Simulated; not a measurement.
# KMgF3: one atom moved over a plane

The task, for KMgF3: map the energy of atom 1 (K) over a plane.

Method: DFT PBE, scalar-relativistic, plane waves, PAW.

### 1 The starting structure

It takes space group Pm-3m (No. 221, cubic). The conventional cell has a = 3.986 Å, b = 3.986 Å, c = 3.986 Å, α = 90.00°, β = 90.00°, γ = 90.00°. K (site symmetry m-3m) has 12 F at 2.82 Å in its first shell of neighbours. Around Mg (site symmetry m-3m) lie 6 F at 1.99 Å. F (site symmetry 4/mmm) is surrounded by 2 Mg at 1.99 Å and 4 K at 2.82 Å.

Coordinates:

```
CELL_PARAMETERS angstrom
3.98590 0.00000 0.00000
0.00000 3.98590 0.00000
0.00000 0.00000 3.98590
ATOMIC_POSITIONS crystal
K 0.50000 0.50000 0.50000
Mg 0.00000 0.00000 0.00000
F 0.50000 0.00000 0.00000
F 0.00000 0.50000 0.00000
F 0.00000 0.00000 0.50000
```

The cell is taken as given, not relaxed at this level.

### 2 The reference cell

The reference gives a free energy of -5894.6997 eV, pressure 3.78 GPa, largest force 0.000 eV/Å and gap on the mesh 7.33 eV. It was computed beforehand with the settings of the runs below.

### 3 Setting up one atom moved over a plane

Atom 1 (K) is moved by p along (0.000, 1.000, 0.000) and q along (0.000, 0.000, 1.000) (Å), all else fixed; its images in the other cells move with it. Points alike by symmetry are run once.

### 4 Point p = -0.300, q = -0.300

File input.yaml:

```yaml
crystal:
  lattice:
    - [3.9859, 0.0, 0.0]
    - [0.0, 3.9859, 0.0]
    - [0.0, 0.0, 3.9859]
  atoms:
    - { symbol: K, position: [0.5, 0.4247346898, 0.4247346898] }
    - { symbol: Mg, position: [0.0, 0.0, 0.0] }
    - { symbol: F, position: [0.5, 0.0, 0.0] }
    - { symbol: F, position: [0.0, 0.5, 0.0] }
    - { symbol: F, position: [0.0, 0.0, 0.5] }
basis:
  ecutwfc: 420
kpoints:
  mp_grid: { grid: [6, 6, 6] }
hamiltonian:
  xc: pbe
scf:
  occupations: { method: gaussian, width: 0.05 }
output:
  forces: true
  stress: true
  eigenvalues: true
```

The run is started by

```bash
dft run input.yaml --threads 1 --pin off --max-ram 2560MiB --backend cpu --events-out ev --progress --plain --runs-dir out
```

The program printed (excerpt; [...] marks lines left out):

```text
Warning: RAYON_NUM_THREADS=1 ignored (pool sized by the plan → 1); use --threads N
[...]
Pseudopotentials: kind: paw
Pseudopotential: K, paw, valence charge 9, recommended cutoff 420 eV (normal), K.paw
Pseudopotential: Mg, paw, valence charge 10, recommended cutoff 420 eV (normal), Mg.paw
Pseudopotential: F, paw, valence charge 7, recommended cutoff 420 eV (normal), F.paw
Functional definition: PBE
[...]
Crystal: 5 atoms, lattice volume = 63.326 Å³
Basis set: ecut = 420 eV, 1237 PW (Γ), exchange–correlation on 54×54×54 points (8 copies of the dense FFT grid, shifted against one another)
Bands: 25, of which v1, the nominal top of the filled ones, is band 20 counted from 1 (19 counted from 0)
Symmetry: 4 space group operations
Space group: Amm2 (ITA 38), of the structure as read, at distance tolerance 4.0e-5 Å
k-points: 52 of 216 (time reversal used)
[...]
SCF iter   1: F=—  HF=-5894.438442 eV  |F-HF|=—  |Δ(HF+E_count)|=         —  Δρ=6.09e-4  dr2=8.38e-5  ethr=1.77e-3  ⟨swp⟩=6.0  Hψ=6392  notcnv=0
[...]
SCF iter   6: F=-5894.438282 eV  HF=-5894.438282 eV  |F-HF|=5.67e-10  |Δ(HF+E_count)|=   7.92e-8  Δρ=2.94e-6  dr2=2.84e-9  ethr=1.47e-10  ⟨swp⟩=3.0  Hψ=4695  notcnv=0
[...]
SCF converged after 6 iterations
Free energy (F): -5894.438282 eV
[...]
E sigma→0 (E₀):  -5894.438282 eV
Fermi energy:    6.501199 eV
[...]
--- Forces (eV/Å), atoms counted from 1 ---
  atom   1  K      0.00000000     1.01598223     1.01598223
  atom   2  Mg     0.00000000    -0.39661577    -0.39661577
  atom   3  F      0.00000000    -0.38313003    -0.38313003
  atom   4  F      0.00000000    -0.09805686    -0.13816916
  atom   5  F      0.00000000    -0.13816916    -0.09805686
[...]
--- Stress (GPa, compression-positive) ---
        6.017494       0.000000       0.000000
        0.000000       6.083084       2.246220
        0.000000       2.246220       6.083084
  P = ⅓ Tr σ = 6.0612 GPa (60.612 kbar)
--- Band table (eV; the first three rows and the last of 52) ---
  k-point 0: bands = ["-68.0049", "-34.7714", "-34.7692", "-34.7631", "-22.6950", "-17.3092", "-16.7122", "-16.6479", "-6.2198", "-6.2186", "-6.1373", "0.3624", "0.3934", "0.4480", "2.0979", "2.1493", "2.1551", "2.4599", "2.4837", "2.5082", "10.1628", "13.1943", "13.2261", "15.0717"]
[...]
```

It took 7.2 s on 1 thread of Arm Neoverse V1, shared host; peak memory 0.35 GiB.

### 5 At p = -0.300, q = 0.000

input.yaml: that of step 4 with these lines changed.

```diff
@@ -6,3 +6,3 @@
   atoms:
-    - { symbol: K, position: [0.5, 0.4247346898, 0.4247346898] }
+    - { symbol: K, position: [0.5, 0.4247346898, 0.5] }
     - { symbol: Mg, position: [0.0, 0.0, 0.0] }
```

The run is started by

```bash
dft run input.yaml --threads 1 --pin off --max-ram 2560MiB --backend cpu --events-out ev --progress --plain --runs-dir out
```

The program printed (excerpt; [...] marks lines left out):

```text
[...]
SCF converged after 6 iterations
Free energy (F): -5894.584490 eV
[...]
E sigma→0 (E₀):  -5894.584490 eV
Fermi energy:    6.505772 eV
[...]
--- Forces (eV/Å), atoms counted from 1 ---
  atom   1  K      0.00000000     0.79794627     0.00000000
  atom   2  Mg    -0.00000000    -0.36188019     0.00000000
  atom   3  F      0.00000000    -0.16275281     0.00000000
  atom   4  F      0.00000000    -0.11057533     0.00000000
  atom   5  F     -0.00000000    -0.16275281     0.00000000
[...]
--- Stress (GPa, compression-positive) ---
        4.943760      -0.000000       0.000000
       -0.000000       4.629708       0.000000
        0.000000       0.000000       4.943760
  P = ⅓ Tr σ = 4.8391 GPa (48.391 kbar)
--- Band table (eV; the first three rows and the last of 40) ---
  k-point 0: bands = ["-67.9598", "-34.7245", "-34.7245", "-34.7197", "-22.7414", "-17.2854", "-16.6728", "-16.6122", "-6.2511", "-6.2511", "-6.2073", "0.4249", "0.4249", "0.4322", "2.1615", "2.1850", "2.1850", "2.5002", "2.5121", "2.5121", "10.1744", "13.0472", "13.1281", "15.0249"]
[...]
```

Wall time 5.7 s (1 thread of Arm Neoverse V1, shared host); peak memory 0.34 GiB.

### 6 Point p = -0.300, q = -0.150

input.yaml: that of step 5 with these lines changed.

```diff
@@ -6,3 +6,3 @@
   atoms:
-    - { symbol: K, position: [0.5, 0.4247346898, 0.5] }
+    - { symbol: K, position: [0.5, 0.4247346898, 0.4623673449] }
     - { symbol: Mg, position: [0.0, 0.0, 0.0] }
```

The run is started by

```bash
dft run input.yaml --threads 1 --pin off --max-ram 2560MiB --backend cpu --events-out ev --progress --plain --runs-dir out
```

The program printed (excerpt; [...] marks lines left out):

```text
Warning: RAYON_NUM_THREADS=1 ignored (pool sized by the plan → 1); use --threads N
[...]
[... 5 set-up lines as earlier in the session ...]
[...]
Crystal: 5 atoms, lattice volume = 63.326 Å³
Basis set: ecut = 420 eV, 1237 PW (Γ), exchange–correlation on 54×54×54 points (8 copies of the dense FFT grid, shifted against one another)
Bands: 25, of which v1, the nominal top of the filled ones, is band 20 counted from 1 (19 counted from 0)
Symmetry: 2 space group operations
Space group: Pm (ITA 6), of the structure as read, at distance tolerance 4.0e-5 Å
k-points: 80 of 216 (time reversal used)
[...]
SCF iter   1: F=—  HF=-5894.549235 eV  |F-HF|=—  |Δ(HF+E_count)|=         —  Δρ=5.20e-4  dr2=4.46e-5  ethr=1.77e-3  ⟨swp⟩=6.1  Hψ=9785  notcnv=0
[...]
SCF iter   6: F=-5894.549118 eV  HF=-5894.549118 eV  |F-HF|=1.40e-9  |Δ(HF+E_count)|=   1.06e-7  Δρ=2.01e-6  dr2=1.65e-9  ethr=2.50e-10  ⟨swp⟩=4.9  Hψ=7667  notcnv=0
[...]
SCF converged after 6 iterations
Free energy (F): -5894.549118 eV
[...]
E sigma→0 (E₀):  -5894.549118 eV
Fermi energy:    6.504122 eV
[...]
--- Forces (eV/Å), atoms counted from 1 ---
  atom   1  K      0.00000000     0.85012870     0.47696942
  atom   2  Mg     0.00000000    -0.37059315    -0.20268509
  atom   3  F      0.00000000    -0.21539659    -0.16912878
  atom   4  F      0.00000000    -0.10770986    -0.05625455
  atom   5  F      0.00000000    -0.15643102    -0.04889860
[...]
--- Stress (GPa, compression-positive) ---
        5.202791       0.000000       0.000000
        0.000000       4.978619       1.064290
        0.000000       1.064290       5.238661
  P = ⅓ Tr σ = 5.1400 GPa (51.400 kbar)
--- Band table (eV; the first three rows and the last of 80) ---
[... band rows left out ...]
[...]
```

Wall time 11 s (1 thread of Arm Neoverse V1, shared host); peak memory 0.39 GiB.

### 7 Point p = -0.150, q = 0.000

input.yaml: that of step 6 with these lines changed.

```diff
@@ -6,3 +6,3 @@
   atoms:
-    - { symbol: K, position: [0.5, 0.4247346898, 0.4623673449] }
+    - { symbol: K, position: [0.5, 0.4623673449, 0.5] }
     - { symbol: Mg, position: [0.0, 0.0, 0.0] }
```

The run is started by

```bash
dft run input.yaml --threads 1 --pin off --max-ram 2560MiB --backend cpu --events-out ev --progress --plain --runs-dir out
```

The program printed (excerpt; [...] marks lines left out):

```text
Warning: RAYON_NUM_THREADS=1 ignored (pool sized by the plan → 1); use --threads N
[...]
[... 5 set-up lines as earlier in the session ...]
[...]
Crystal: 5 atoms, lattice volume = 63.326 Å³
Basis set: ecut = 420 eV, 1237 PW (Γ), exchange–correlation on 54×54×54 points (8 copies of the dense FFT grid, shifted against one another)
Bands: 25, of which v1, the nominal top of the filled ones, is band 20 counted from 1 (19 counted from 0)
Symmetry: 8 space group operations
Space group: P4mm (ITA 99), of the structure as read, at distance tolerance 4.0e-5 Å
k-points: 40 of 216 (time reversal used)
[...]
SCF iter   1: F=—  HF=-5894.671881 eV  |F-HF|=—  |Δ(HF+E_count)|=         —  Δρ=4.82e-4  dr2=3.34e-5  ethr=1.77e-3  ⟨swp⟩=6.1  Hψ=4883  notcnv=0
[...]
SCF iter   6: F=-5894.671732 eV  HF=-5894.671732 eV  |F-HF|=4.03e-9  |Δ(HF+E_count)|=   1.90e-8  Δρ=4.07e-6  dr2=7.27e-9  ethr=2.50e-10  ⟨swp⟩=4.3  Hψ=3534  notcnv=0
[...]
SCF converged after 6 iterations
Free energy (F): -5894.671732 eV
[...]
E sigma→0 (E₀):  -5894.671732 eV
Fermi energy:    6.515092 eV
[...]
--- Forces (eV/Å), atoms counted from 1 ---
  atom   1  K      0.00000000     0.37629521     0.00000000
  atom   2  Mg    -0.00000000    -0.18506743     0.00000000
  atom   3  F      0.00000000    -0.06773610     0.00000000
  atom   4  F      0.00000000    -0.05577053     0.00000000
  atom   5  F     -0.00000000    -0.06773610     0.00000000
[...]
--- Stress (GPa, compression-positive) ---
        4.064088      -0.000000       0.000000
       -0.000000       4.003763       0.000000
        0.000000       0.000000       4.064088
  P = ⅓ Tr σ = 4.0440 GPa (40.440 kbar)
--- Band table (eV; the first three rows and the last of 40) ---
[... band rows left out ...]
[...]
```

It took 5.6 s on 1 thread of Arm Neoverse V1, shared host; peak memory 0.34 GiB.

### 8 At p = -0.150, q = -0.150

input.yaml: that of step 7 with these lines changed.

```diff
@@ -6,3 +6,3 @@
   atoms:
-    - { symbol: K, position: [0.5, 0.4623673449, 0.5] }
+    - { symbol: K, position: [0.5, 0.4623673449, 0.4623673449] }
     - { symbol: Mg, position: [0.0, 0.0, 0.0] }
```

The run is started by

```bash
dft run input.yaml --threads 1 --pin off --max-ram 2560MiB --backend cpu --events-out ev --progress --plain --runs-dir out
```

The program printed (excerpt; [...] marks lines left out):

```text
[...]
SCF converged after 6 iterations
Free energy (F): -5894.642016 eV
[...]
E sigma→0 (E₀):  -5894.642016 eV
Fermi energy:    6.511507 eV
[...]
--- Forces (eV/Å), atoms counted from 1 ---
  atom   1  K      0.00000000     0.40046484     0.40046484
  atom   2  Mg     0.00000000    -0.18950310    -0.18950310
  atom   3  F      0.00000000    -0.09200484    -0.09200484
  atom   4  F      0.00000000    -0.05419546    -0.06478402
  atom   5  F      0.00000000    -0.06478402    -0.05419546
[...]
--- Stress (GPa, compression-positive) ---
        4.338897       0.000000       0.000000
        0.000000       4.301270       0.506948
        0.000000       0.506948       4.301270
  P = ⅓ Tr σ = 4.3138 GPa (43.138 kbar)
--- Band table (eV; the first three rows and the last of 52) ---
  k-point 0: bands = ["-67.9397", "-34.7035", "-34.7031", "-34.7015", "-22.7649", "-17.2723", "-16.6343", "-16.6194", "-6.2652", "-6.2643", "-6.2452", "0.4310", "0.4386", "0.4508", "2.1902", "2.2065", "2.2104", "2.5110", "2.5186", "2.5238", "10.1801", "13.0043", "13.0212", "15.0670"]
[...]
```

It took 7.6 s on 1 thread of Arm Neoverse V1, shared host; peak memory 0.35 GiB.

### 9 Results of the scan

Energy above the undisturbed cell in eV/cell; points alike by symmetry are filled in, and a dash was not computed:

```
 p \ q  -0.300  -0.150  0.000  0.150  0.300
-0.300   0.261   0.151  0.115  0.151  0.261
-0.150   0.151   0.058  0.028  0.058  0.151
 0.000   0.115   0.028  0.000  0.028  0.115
 0.150   0.151   0.058  0.028  0.058  0.151
 0.300   0.261   0.151  0.115  0.151  0.261
```

Pressure in GPa:

```
 p \ q  -0.300  -0.150  0.000  0.150  0.300
-0.300     6.1     5.1    4.8    5.1    6.1
-0.150     5.1     4.3    4.0    4.3    5.1
 0.000     4.8     4.0    3.8    4.0    4.8
 0.150     5.1     4.3    4.0    4.3    5.1
 0.300     6.1     5.1    4.8    5.1    6.1
```

Gap on the mesh in eV:

```csv
p \ q,-0.300,-0.150,0.000,0.150,0.300
-0.300,7.32,7.33,7.34,7.33,7.32
-0.150,7.33,7.34,7.34,7.34,7.33
0.000,7.34,7.34,7.33,7.34,7.34
0.150,7.33,7.34,7.34,7.34,7.33
0.300,7.32,7.33,7.34,7.33,7.32
```

### 10 Summary of results

| quantity | value |
| --- | --- |
| highest point | 0.261 eV/cell at (p, q) = (-0.300, -0.300) |
| lowest point away from the origin | 0.028 eV/cell at (-0.150, 0.000) |

**Reading.** The undisturbed cell is the lowest computed point. The gap on the mesh runs from 7.32 to 7.34 eV over the map.

These are semilocal Kohn-Sham gaps, which aren't the measured quantity. Such gaps usually fall short of the measured ones.
